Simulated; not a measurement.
# Zr2NbC2: further runs on a relaxed guess, part 3 of 3

This session takes a relaxed cell of Zr2NbC2 and sets out to get its elastic tensor, see how the gap depends on the level of theory and fit an equation of state.

DFT PBE, scalar-relativistic, plane waves, PAW.

## (5) The cell scaled to 0.97 of its volume

Contents of input.yaml:

```yaml
crystal:
  lattice:
    - [3.2590710939, 0.0, 0.0]
    - [-1.629535547, 2.82243836, 0.0]
    - [0.0, 0.0, 7.7706334767]
  atoms:
    - { symbol: Zr, position: [0.6666666667, 0.3333333333, 0.6835345416] }
    - { symbol: Zr, position: [0.3333333333, 0.6666666667, 0.3164654584] }
    - { symbol: Nb, position: [0.0, 0.0, 0.0] }
    - { symbol: C, position: [0.6666666667, 0.3333333333, 0.1635444464] }
    - { symbol: C, position: [0.3333333333, 0.6666666667, 0.8364555536] }
basis:
  ecutwfc: 420
kpoints:
  mp_grid: { grid: [12, 12, 6] }
hamiltonian:
  xc: pbe
scf:
  occupations: { method: gaussian, width: 0.1 }
output:
  forces: true
  stress: true
  eigenvalues: true
  write_density: true
  write_potential: true
  elf: true
  volumetric_format: npy
relax:
  adjacent_minimum: "off"
  f_tol: 0.01
  max_steps: 30
  cell: { stress_tol: 0.1, fix: [volume] }
```

The run is started by

```console
$ dft run input.yaml --threads 1 --pin off --max-ram 2560MiB --backend cpu --events-out ev --progress --plain --runs-dir out
```

The log of the run:

```text
Warning: RAYON_NUM_THREADS=1 ignored (pool sized by the plan → 1); use --threads N
Engine: dft, x86_64-unknown-linux-gnu
Pseudopotentials: kind: paw
Pseudopotential: Zr, paw, valence charge 12, recommended cutoff 420 eV (normal), Zr.paw
Pseudopotential: Nb, paw, valence charge 13, recommended cutoff 420 eV (normal), Nb.paw
Pseudopotential: C, paw, valence charge 4, recommended cutoff 420 eV (normal), C.paw
Functional definition: PBE
  parameter kappa = 0.804
  parameter beta = 0.06672455060314922
  exchange = pbe_x(kappa = kappa, mu = beta*pi^2/3)
  correlation = pbe_c(beta = beta)
Crystal: 5 atoms, lattice volume = 71.478 Å³
Basis set: ecut = 420 eV, 1417 PW (Γ), exchange–correlation on 48×48×108 points (8 copies of the dense FFT grid, shifted against one another)
Bands: 28, of which v1, the nominal top of the filled ones, is band 23 counted from 1 (22 counted from 0)
Symmetry: 12 space group operations
Space group: P-3m1 (ITA 164), of the structure as read, at distance tolerance 4.2e-5 Å
k-points: 100 of 864
Non-local potential: Zr, projectors of the file, l = 0: 3, l = 1: 2, l = 2: 2, l = 3: 2
Non-local potential: Nb, projectors of the file, l = 0: 3, l = 1: 2, l = 2: 2, l = 3: 1
Non-local potential: C, projectors of the file, l = 0: 2, l = 1: 2, l = 2: 1
PAW form: soft (Blöchl's): semilocal exchange-correlation on the pseudo side does not see the compensation charge
PAW one-centre angular grid: Zr, 590 points (default); XC on 64 Gauss nodes
PAW one-centre angular grid: Nb, 590 points (default); XC on 64 Gauss nodes
PAW one-centre angular grid: C, 110 points (default); XC on 64 Gauss nodes
Initial density: superposition of atomic densities (neutral atoms: chi_scale 0, normalization atom), corrected by the library's trained network
Initial wavefunctions: pseudopotential atomic-orbital guess
Functional: x = pbe(κ = 0.804, μ = 0.2195149727645171), c = pbe(β = 0.06672455060314922)
SCF iter   1: F=—  HF=-13425.070945 eV  |F-HF|=—  |Δ(HF+E_count)|=         —  Δρ=4.42e-3  dr2=1.95e-2  ethr=1.77e-3  ⟨swp⟩=4.3  Hψ=11638  notcnv=0
preconditioner: auto → Kerker (q_TF=auto, 2.526 Å⁻¹)  [metal: Δε(μ)=0.020 eV  Ē_g=6.430 eV  σ=0.100 eV  W_gap=0.11  n_scr=24 (ndim 8)  ℏωp=20.1 eV  f_vac=0.000  D(μ)=2.05/eV (n_scr^D=10)]
SCF iter   2: F=—  HF=-13425.069320 eV  |F-HF|=—  |Δ(HF+E_count)|=   1.63e-3  Δρ=2.28e-3  dr2=2.68e-3  ethr=4.34e-5  ⟨swp⟩=1.0  Hψ=3601  notcnv=0
SCF iter   3: F=—  HF=-13425.069502 eV  |F-HF|=—  |Δ(HF+E_count)|=   1.83e-4  Δρ=8.55e-4  dr2=4.09e-4  ethr=5.95e-6  ⟨swp⟩=1.2  Hψ=2998  notcnv=0
SCF iter   4: F=—  HF=-13425.069562 eV  |F-HF|=—  |Δ(HF+E_count)|=   5.94e-5  Δρ=1.80e-4  dr2=2.96e-5  ethr=9.08e-7  ⟨swp⟩=2.6  Hψ=4223  notcnv=0
SCF iter   5: F=—  HF=-13425.069570 eV  |F-HF|=—  |Δ(HF+E_count)|=   8.70e-6  Δρ=6.25e-5  dr2=2.64e-6  ethr=6.58e-8  ⟨swp⟩=2.0  Hψ=3593  notcnv=0
SCF iter   6: F=-13425.069570 eV  HF=-13425.069570 eV  |F-HF|=1.11e-8  |Δ(HF+E_count)|=   1.72e-7  Δρ=1.06e-5  dr2=7.78e-8  ethr=2.22e-10  ⟨swp⟩=8.7  Hψ=19729  notcnv=0
SCF 1 converged in 6 iterations: F = -13425.069570 eV  dr2 = 7.78e-8
relax step   1: F+E_penalty+E_count = -13425.06957029 eV  Δ(F+E_penalty+E_count) = +0.000e0 eV  max|allowed force component| = 3.758e-1 eV/Å  Δτ_max = 0.0000 Å  P = +6.594 GPa  Ω = 71.478 Å³  fix = [volume]  reactions: volume +6.594 GPa  (6 SCF iters, dr2 threshold 1.00e-7 eV, accepted)
Initial density: handed on by an earlier stage of this run
Initial wavefunctions: those handed on with the density
iter 1 solved again at ethr=2.72e-3 eV; its pass at ethr=3.10e-3 eV (dr2=1.22e0 eV) is discarded
SCF iter   1: F=—  HF=-13425.138794 eV  |F-HF|=—  |Δ(HF+E_count)|=         —  Δρ=1.57e-2  dr2=1.28e0  ethr=2.72e-3  ⟨swp⟩=1.0  Hψ=15204  notcnv=0
preconditioner: auto → Kerker (q_TF=auto, 2.526 Å⁻¹)  [metal: Δε(μ)=0.009 eV  Ē_g=6.217 eV  σ=0.100 eV  W_gap=0.05  n_scr=24 (ndim 8)  ℏωp=20.1 eV  f_vac=0.000  D(μ)=2.37/eV (n_scr^D=24)]
SCF iter   2: F=—  HF=-13425.045739 eV  |F-HF|=—  |Δ(HF+E_count)|=   9.31e-2  Δρ=5.39e-3  dr2=1.60e-1  ethr=2.72e-3  ⟨swp⟩=1.6  Hψ=2949  notcnv=0
SCF iter   3: F=—  HF=-13425.028526 eV  |F-HF|=—  |Δ(HF+E_count)|=   1.72e-2  Δρ=2.28e-3  dr2=2.27e-2  ethr=3.55e-4  ⟨swp⟩=1.1  Hψ=3371  notcnv=0  defer=2
SCF iter   4: F=—  HF=-13425.024576 eV  |F-HF|=—  |Δ(HF+E_count)|=   3.95e-3  Δρ=6.43e-4  dr2=4.59e-4  ethr=5.03e-5  ⟨swp⟩=2.3  Hψ=3605  notcnv=0  defer=3
SCF iter   5: F=—  HF=-13425.024517 eV  |F-HF|=—  |Δ(HF+E_count)|=   5.96e-5  Δρ=4.57e-4  dr2=2.03e-4  ethr=1.02e-6  ⟨swp⟩=2.0  Hψ=3848  notcnv=0  defer=5
SCF iter   6: F=—  HF=-13425.024476 eV  |F-HF|=—  |Δ(HF+E_count)|=   4.09e-5  Δρ=1.07e-4  dr2=1.04e-5  ethr=4.52e-7  ⟨swp⟩=2.0  Hψ=3675  notcnv=0  defer=5
SCF iter   7: F=—  HF=-13425.024475 eV  |F-HF|=—  |Δ(HF+E_count)|=   9.08e-7  Δρ=4.00e-5  dr2=2.15e-6  ethr=2.32e-8  ⟨swp⟩=2.0  Hψ=3773  notcnv=0  defer=5
SCF iter   8: F=-13425.024474 eV  HF=-13425.024474 eV  |F-HF|=2.77e-8  |Δ(HF+E_count)|=   3.26e-7  Δρ=6.89e-6  dr2=4.47e-8  ethr=1.11e-9  ⟨swp⟩=11.8  Hψ=19045  notcnv=0
SCF 2 converged in 8 iterations: F = -13425.024474 eV  dr2 = 4.47e-8
relax step   2: F+E_penalty+E_count = -13425.02447438 eV  Δ(F+E_penalty+E_count) = +4.510e-2 eV  max|allowed force component| = 7.566e-1 eV/Å  Δτ_max = 0.0842 Å  P = +2.521 GPa  Ω = 71.478 Å³  energy of the carried Pulay correction = +2.272e-17 eV  fix = [volume]  (8 SCF iters, dr2 threshold 5.00e-7 eV, rejected (line search))
iter 1 solved again at ethr=1.16e-3 eV; its pass at ethr=3.10e-3 eV (dr2=5.23e-1 eV) is discarded
SCF iter   1: F=—  HF=-13425.129677 eV  |F-HF|=—  |Δ(HF+E_count)|=         —  Δρ=1.03e-2  dr2=5.14e-1  ethr=1.16e-3  ⟨swp⟩=1.0  Hψ=15123  notcnv=0
preconditioner: auto → Kerker (q_TF=auto, 2.526 Å⁻¹)  [metal: Δε(μ)=0.030 eV  Ē_g=6.468 eV  σ=0.100 eV  W_gap=0.17  n_scr=24 (ndim 8)  ℏωp=20.1 eV  f_vac=0.000  D(μ)=1.92/eV (n_scr^D=4)]
SCF iter   2: F=—  HF=-13425.090317 eV  |F-HF|=—  |Δ(HF+E_count)|=   3.94e-2  Δρ=3.84e-3  dr2=8.73e-2  ethr=1.14e-3  ⟨swp⟩=1.6  Hψ=2930  notcnv=0
SCF iter   3: F=—  HF=-13425.080889 eV  |F-HF|=—  |Δ(HF+E_count)|=   9.43e-3  Δρ=1.56e-3  dr2=1.16e-2  ethr=1.94e-4  ⟨swp⟩=1.1  Hψ=2992  notcnv=0
SCF iter   4: F=—  HF=-13425.078863 eV  |F-HF|=—  |Δ(HF+E_count)|=   2.03e-3  Δρ=6.11e-4  dr2=3.78e-4  ethr=2.58e-5  ⟨swp⟩=2.2  Hψ=3626  notcnv=0
SCF iter   5: F=—  HF=-13425.078786 eV  |F-HF|=—  |Δ(HF+E_count)|=   7.75e-5  Δρ=2.44e-4  dr2=6.28e-5  ethr=8.41e-7  ⟨swp⟩=2.0  Hψ=3921  notcnv=0  defer=1
SCF iter   6: F=—  HF=-13425.078789 eV  |F-HF|=—  |Δ(HF+E_count)|=   3.28e-6  Δρ=7.40e-5  dr2=5.12e-6  ethr=1.40e-7  ⟨swp⟩=2.0  Hψ=3683  notcnv=0  defer=1
SCF iter   7: F=—  HF=-13425.078788 eV  |F-HF|=—  |Δ(HF+E_count)|=   4.40e-7  Δρ=2.26e-5  dr2=9.24e-7  ethr=1.14e-8  ⟨swp⟩=2.0  Hψ=3766  notcnv=0  defer=1
SCF iter   8: F=—  HF=-13425.078789 eV  |F-HF|=—  |Δ(HF+E_count)|=   7.90e-7  Δρ=4.47e-6  dr2=1.86e-8  ethr=2.05e-9  ⟨swp⟩=2.0  Hψ=3268  notcnv=0  defer=1
SCF iter   9: F=—  HF=-13425.078789 eV  |F-HF|=—  |Δ(HF+E_count)|=   5.62e-9  Δρ=9.51e-7  dr2=7.69e-10  ethr=4.14e-11  ⟨swp⟩=2.0  Hψ=3516  notcnv=0  defer=1
SCF iter  10: F=-13425.078789 eV  HF=-13425.078789 eV  |F-HF|=0.00e0  |Δ(HF+E_count)|=  1.64e-10  Δρ=1.32e-7  dr2=1.15e-11  ethr=1.00e-12  ⟨swp⟩=8.5  Hψ=14656  notcnv=0
the search or the solves at the SCF's close seem to have found levels that the self-consistency loop had missed (the run counts 1). By its estimate they hold under 1e-12 electrons; where the run keeps them, the occupations were computed again with them
SCF 3 converged in 10 iterations: F = -13425.078789 eV  dr2 = 1.15e-11
relax step   3: F+E_penalty+E_count = -13425.07878918 eV  Δ(F+E_penalty+E_count) = -9.219e-3 eV  max|allowed force component| = 7.368e-2 eV/Å  Δτ_max = 0.0249 Å  P = +5.267 GPa  Ω = 71.478 Å³  energy of the carried Pulay correction = +6.134e-16 eV  fix = [volume]  reactions: volume +5.267 GPa  (10 SCF iters, accepted)
iter 1 solved again at ethr=7.65e-7 eV; its pass at ethr=3.10e-3 eV (dr2=3.44e-4 eV) is discarded
SCF iter   1: F=—  HF=-13425.079163 eV  |F-HF|=—  |Δ(HF+E_count)|=         —  Δρ=3.64e-4  dr2=3.42e-4  ethr=7.65e-7  ⟨swp⟩=1.1  Hψ=12147  notcnv=0
preconditioner: auto → Kerker (q_TF=auto, 2.526 Å⁻¹)  [metal: Δε(μ)=0.021 eV  Ē_g=6.396 eV  σ=0.100 eV  W_gap=0.12  n_scr=24 (ndim 8)  ℏωp=20.1 eV  f_vac=0.000  D(μ)=2.20/eV (n_scr^D=10)]
SCF iter   2: F=—  HF=-13425.079132 eV  |F-HF|=—  |Δ(HF+E_count)|=   3.11e-5  Δρ=1.85e-4  dr2=8.10e-5  ethr=7.60e-7  ⟨swp⟩=1.0  Hψ=2805  notcnv=0
SCF iter   3: F=—  HF=-13425.079132 eV  |F-HF|=—  |Δ(HF+E_count)|=   6.67e-8  Δρ=4.92e-5  dr2=1.22e-5  ethr=1.80e-7  ⟨swp⟩=1.9  Hψ=3048  notcnv=0
SCF iter   4: F=—  HF=-13425.079130 eV  |F-HF|=—  |Δ(HF+E_count)|=   1.79e-6  Δρ=1.79e-5  dr2=6.53e-7  ethr=2.70e-8  ⟨swp⟩=2.0  Hψ=2997  notcnv=0
SCF iter   5: F=-13425.079130 eV  HF=-13425.079130 eV  |F-HF|=7.25e-8  |Δ(HF+E_count)|=   1.08e-7  Δρ=8.39e-6  dr2=9.15e-8  ethr=7.54e-10  ⟨swp⟩=8.6  Hψ=17033  notcnv=0
SCF 4 converged in 5 iterations: F = -13425.079130 eV  dr2 = 9.15e-8
relax step   4: F+E_penalty+E_count = -13425.07912996 eV  Δ(F+E_penalty+E_count) = -3.408e-4 eV  max|allowed force component| = 2.048e-2 eV/Å  Δτ_max = 0.0029 Å  P = +5.213 GPa  Ω = 71.478 Å³  energy of the carried Pulay correction = +2.590e-15 eV  fix = [volume]  reactions: volume +5.213 GPa  (5 SCF iters, dr2 threshold 3.39e-7 eV, accepted)
Step cancelled. What follows is not a result of the run: it is the report of the last solve that finished, which converged after 5 SCF iterations.
Free energy (F): -13425.079130 eV
Harris-Foulkes:  -13425.079130 eV  (|F-HF|=7.25e-8)
Internal energy: -13425.068195 eV  (E = F + TS)
E sigma→0 (E₀):  -13425.073663 eV
Entropy (-TS):   -0.010935 eV (-2.187 meV/atom)
Fermi energy:    15.840383 eV
--- Per-component energies (eV) ---
  E_band       = -191.634815
  E_kinetic    = 1243.627131
  E_local      = -2269.413068  (includes V_loc(G=0)·N_el)
  E_nonlocal   = 328.924674
  E_hartree    = 751.911567
  E_xc         = -599.408083
  E_vxc        = -719.908158  (∫ρ·V_xc dr)
  E_paw        = -9177.710213  (= ΣΔE_a)
  E_vpaw       = -278.695463  (= ΣTr[D̂ρ^β])
  E_aug_tail   = 0.000070  (compensation charges beyond the density's cutoff)
  E_ewald      = -3703.000273
  E_smearing   = -0.010935  (= −TS)
  E_closure    = 0.000000  (closes the sum)
  Σ components = -13425.079130   (vs F -13425.079130, Δ=0.00e0)
--- Forces (eV/Å), atoms counted from 1 ---
  atom   1  Zr     0.00000000     0.00000000    -0.00901822
  atom   2  Zr     0.00000000    -0.00000000     0.00901822
  atom   3  Nb     0.00000000     0.00000000     0.00000000
  atom   4  C      0.00000000     0.00000000    -0.02047611
  atom   5  C      0.00000000    -0.00000000     0.02047611
  max |Σ_I F_I| component: 5.55e-17 eV/Å
--- Stress (GPa, compression-positive) ---
        5.140549       0.000000      -0.000000
       -0.000000       5.140549      -0.000000
       -0.000000      -0.000000       4.900280
  P = ⅓ Tr σ = 5.0605 GPa (50.605 kbar)
--- Band table (eV; the first three rows and the last of 100) ---
  k-point 0: bands = ["-39.3753", "-32.6706", "-32.6337", "-15.5819", "-15.2548", "-15.2548", "-11.0327", "-10.6753", "-10.4267", "-10.4267", "-10.3906", "-10.3906", "3.9206", "5.7569", "9.6843", "11.7638", "11.7638", "12.5576", "13.6345", "13.6345", "14.0854", "15.5228", "15.5228", "16.1460", "17.7560", "17.7560", "18.4144", "18.5395"]
  k-point 1: bands = ["-39.3753", "-32.6709", "-32.6335", "-15.5821", "-15.2548", "-15.2548", "-11.0213", "-10.6869", "-10.4264", "-10.4264", "-10.3908", "-10.3908", "3.9464", "5.7128", "9.7264", "11.7549", "11.7549", "12.4595", "13.6670", "13.6670", "14.2363", "15.5509", "15.5509", "16.0319", "17.6477", "17.6477", "18.1238", "18.1238"]
  k-point 2: bands = ["-39.3753", "-32.6714", "-32.6329", "-15.5828", "-15.2548", "-15.2548", "-10.9957", "-10.7129", "-10.4259", "-10.4259", "-10.3914", "-10.3914", "4.0013", "5.6223", "9.8128", "11.7375", "11.7375", "12.2855", "13.7333", "13.7333", "14.5652", "15.6115", "15.6115", "15.7571", "17.4562", "17.4562", "17.7381", "17.7381"]
  k-point 99: bands = ["-39.3203", "-32.5573", "-32.5573", "-15.5928", "-15.5928", "-15.4676", "-10.9831", "-10.9831", "-10.9115", "-10.8467", "-10.6883", "-10.6883", "5.5704", "5.5704", "10.9971", "11.5658", "11.5658", "12.3155", "12.6699", "12.6699", "14.9137", "15.4712", "15.4712", "16.2678", "17.9470", "17.9470", "18.4692", "19.3765"]
End of that report.
Error: SIGTERM received: cancelled by the caller after 4 completed ionic steps
```

Wall time 1.7 min (1 thread of Intel Xeon at 2.50GHz (Skylake/Cascade Lake), shared host).

Time ran out before the run ended; nothing from it is used below.

## (6) Outcome

This closing draws on all 3 parts.

```
                          quantity                          value
                      gap (r2SCAN)                   none (metal)
states at the Fermi level (r2SCAN)           2.47 per eV per cell
            Bader charges (r2SCAN)  Zr +1.18, Nb +1.72, C -2.04 e
```

**Reading.** All levels find a metal.
